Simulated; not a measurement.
Geometry optimisation, DFT PBE, scalar-relativistic, plane waves, PAW.

Input:

```yaml
accuracy: low
crystal:
  lattice:
    - [7.507102, 0.0, 0.0]
    - [0.0, 5.262552, 0.0]
    - [0.0, 0.0, 15.334228]
  atoms:
    - { symbol: Ba, position: [1.0, 0.999564, 0.0652136] }
    - { symbol: Al, position: [0.6666667, 0.534752, 0.0652136] }
    - { symbol: Si, position: [0.3333333, 0.457693, 0.0652136] }
    - { symbol: H, position: [0.6666667, 0.86509, 0.0652136] }
    - { symbol: Ba, position: [0.5, 0.999564, 0.2065389] }
    - { symbol: Al, position: [0.1666667, 0.534752, 0.2065389] }
    - { symbol: Si, position: [0.8333333, 0.457693, 0.2065389] }
    - { symbol: H, position: [0.1666667, 0.86509, 0.2065389] }
    - { symbol: Ba, position: [1.0, 0.999564, 0.3478641] }
    - { symbol: Al, position: [0.6666667, 0.534752, 0.3478641] }
    - { symbol: Si, position: [0.3333333, 0.457693, 0.3478641] }
    - { symbol: H, position: [0.6666667, 0.86509, 0.3478641] }
    - { symbol: Si, position: [0.1651942, 0.2094201, 0.5369835] }
basis:
  ecutwfc: 420.0
kpoints:
  mp_grid: { grid: [2, 3, 1] }
hamiltonian:
  xc: pbe
scf:
  occupations: { method: fermi_dirac, width: 0.1 }
  lower_state_search: "off"
relax:
  f_tol: 0.08
  max_steps: 25
  adjacent_minimum: "off"
  constraints: [{ sites: [0, 1, 2, 3] }]
output:
  write_density: true
  write_potential: true
  elf: true
  volumetric_format: npy
```

Command:

```bash
$ dft run input.yaml --threads 1 --pin off --max-ram 3072MiB --backend cpu --events-out ev --progress --plain --runs-dir out
```

Question: Where does it end, and by what steps?

Answer: The forces met the threshold. The force dipped under the threshold on the way, but the program's further checks kept it going. Limits of this set-up: coarse k mesh, thin slab, slab without dipole correction, low accuracy level. After 12 steps the energy has fallen by 2.633 eV; Si13 moved furthest, 2.01 Å. Joined: Si11–Si13 (3.42 → 2.22 Å).

```json
{"step": "0", "energy less start (eV)": "0.0000", "largest force component (eV/Å)": "1.177", "accepted": "yes"}
{"step": "1", "energy less start (eV)": "-0.4785", "largest force component (eV/Å)": "1.411", "accepted": "yes"}
{"step": "2", "energy less start (eV)": "-0.9506", "largest force component (eV/Å)": "1.659", "accepted": "yes"}
{"step": "3", "energy less start (eV)": "-1.4300", "largest force component (eV/Å)": "1.783", "accepted": "yes"}
{"step": "4", "energy less start (eV)": "-1.9145", "largest force component (eV/Å)": "1.413", "accepted": "yes"}
{"step": "5", "energy less start (eV)": "-2.1844", "largest force component (eV/Å)": "0.754", "accepted": "yes"}
{"step": "6", "energy less start (eV)": "-2.3754", "largest force component (eV/Å)": "0.290", "accepted": "yes"}
{"step": "7", "energy less start (eV)": "-2.4610", "largest force component (eV/Å)": "0.305", "accepted": "yes"}
{"step": "8", "energy less start (eV)": "-2.5249", "largest force component (eV/Å)": "0.220", "accepted": "yes"}
{"step": "9", "energy less start (eV)": "-2.5689", "largest force component (eV/Å)": "0.134", "accepted": "yes"}
{"step": "10", "energy less start (eV)": "-2.6081", "largest force component (eV/Å)": "0.106", "accepted": "yes"}
{"step": "11", "energy less start (eV)": "-2.6302", "largest force component (eV/Å)": "0.067", "accepted": "yes"}
{"step": "12", "energy less start (eV)": "-2.6332", "largest force component (eV/Å)": "0.052", "accepted": "yes"}
```

```xyz
13
Lattice="7.5071 0.0000 0.0000 0.0000 5.2626 0.0000 0.0000 0.0000 15.3342" Properties=species:S:1:pos:R:3
Ba 7.507 5.260 1.000
Al 5.005 2.814 1.000
Si 2.502 2.409 1.000
H 5.005 4.553 1.000
Ba 3.759 5.373 3.065
Al 1.346 2.846 3.111
Si 6.379 2.350 3.085
H 1.275 4.609 3.253
Ba 7.541 5.358 5.384
Al 5.114 2.885 5.136
Si 2.631 2.628 5.316
H 5.127 4.525 5.483
Si 1.227 2.716 7.030
```

Time of the run: 77 s on 1 thread of Intel(R) Xeon(R) Platinum 8488C (Sapphire Rapids), on a shared host, peak memory 0.7 GiB.
